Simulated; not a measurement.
Relaxation of a periodic cell of 23 atoms, Si$_{8}$O$_{14}$F (host SiO2, host structure P2_13, dopant F, one O atom removed), cell charge +1, to a largest force component of 0.03 eV/Å in at most 60 steps.

These are results of DFT PBE-D3(BJ), scalar-relativistic, plane waves, PAW, not measurements. Settings: PAW set soft_1, cutoff 420 eV, k mesh 2x2x2, gaussian smearing 0.05 eV, no spin polarisation.

```xyz
23
Lattice="7.0818 0.0000 0.0000 0.0000 7.0818 0.0000 0.0000 0.0000 7.0818" Properties=species:S:1:pos:R:3
Si 6.926 3.697 3.385
Si 3.697 3.385 6.926
Si 3.385 6.926 3.697
Si 0.156 0.156 0.156
Si 5.076 5.547 1.535
Si 5.547 1.535 5.076
Si 1.535 5.076 5.547
Si 2.006 2.006 2.006
O 6.096 2.383 3.820
O 2.555 1.158 3.262
O 0.985 5.924 6.803
O 1.158 3.262 2.555
O 6.803 0.985 5.924
O 3.262 2.555 1.158
O 2.383 3.820 6.096
O 3.820 6.096 2.383
O 1.080 1.080 1.080
O 2.461 6.002 4.620
F 4.526 4.699 7.360
O 6.002 4.620 2.461
O 0.279 4.526 4.699
O 4.699 0.279 4.526
O 5.924 6.803 0.985
```

Q: Where does it end, and by what steps?

A: The run converged. Limits of this set-up: no spin, though dangling bonds at a vacancy may carry it, a small cell, in which the defect meets its images, charged cell in a uniform background, uncorrected. After 24 steps the energy has fallen by 2.336 eV; O12 moved furthest, 1.05 Å. Joined: Si2–Si6 (3.20 → 2.50 Å).

```
step  energy less start (eV)  largest force component (eV/Å)  accepted
   0                  0.0000                           6.386       yes
   1                 -1.1477                           3.953       yes
   2                 -1.8467                           0.975       yes
   3                 -1.6941                           0.993        no
   4                 -1.9959                           0.464       yes
   5                 -2.0480                           0.180       yes
   6                 -2.0786                           0.127       yes
   7                 -2.1176                           0.184       yes
   8                 -2.1243                           0.167       yes
   9                 -2.1673                           0.083       yes
  10                 -2.1638                           0.324        no
  11                 -2.1888                           0.065       yes
  12                 -2.2044                           0.079       yes
  13                 -2.2235                           0.161       yes
  14                 -2.2279                           0.208       yes
  15                 -2.2280                           0.396       yes
  16                 -2.2702                           0.197       yes
  17                 -2.2898                           0.296       yes
  18                 -2.2990                           0.407       yes
  19                 -2.3097                           0.160       yes
  20                 -2.3288                           0.094       yes
  21                 -2.3347                           0.040       yes
  22                 -2.3107                           0.365        no
  23                 -2.3353                           0.064       yes
  24                 -2.3361                           0.024       yes
```

```xyz
23
Lattice="7.0818 0.0000 0.0000 0.0000 7.0818 0.0000 0.0000 0.0000 7.0818" Properties=species:S:1:pos:R:3
Si 6.987 3.432 3.354
Si 3.520 3.361 6.649
Si 3.633 7.125 3.789
Si 0.063 0.013 0.178
Si 5.228 5.309 1.861
Si 5.316 1.954 5.627
Si 1.517 5.381 5.122
Si 2.027 1.675 1.804
O 6.037 2.943 4.576
O 3.296 1.174 2.680
O 0.424 5.884 6.225
O 0.867 2.274 2.768
O 6.433 1.358 6.651
O 2.631 2.803 0.780
O 2.618 4.274 5.678
O 4.259 5.791 3.046
O 1.438 0.442 0.927
O 2.301 6.695 4.598
F 4.272 4.802 7.599
O 6.001 3.935 2.140
O 0.760 4.711 3.858
O 4.658 0.667 4.883
O 6.074 6.516 1.267
```

Whether the end is a true minimum wasn't checked by a vibrational analysis.

Run time: 100 s on 2 threads of Arm Neoverse V2, on a shared host, peak memory 0.71 GiB.
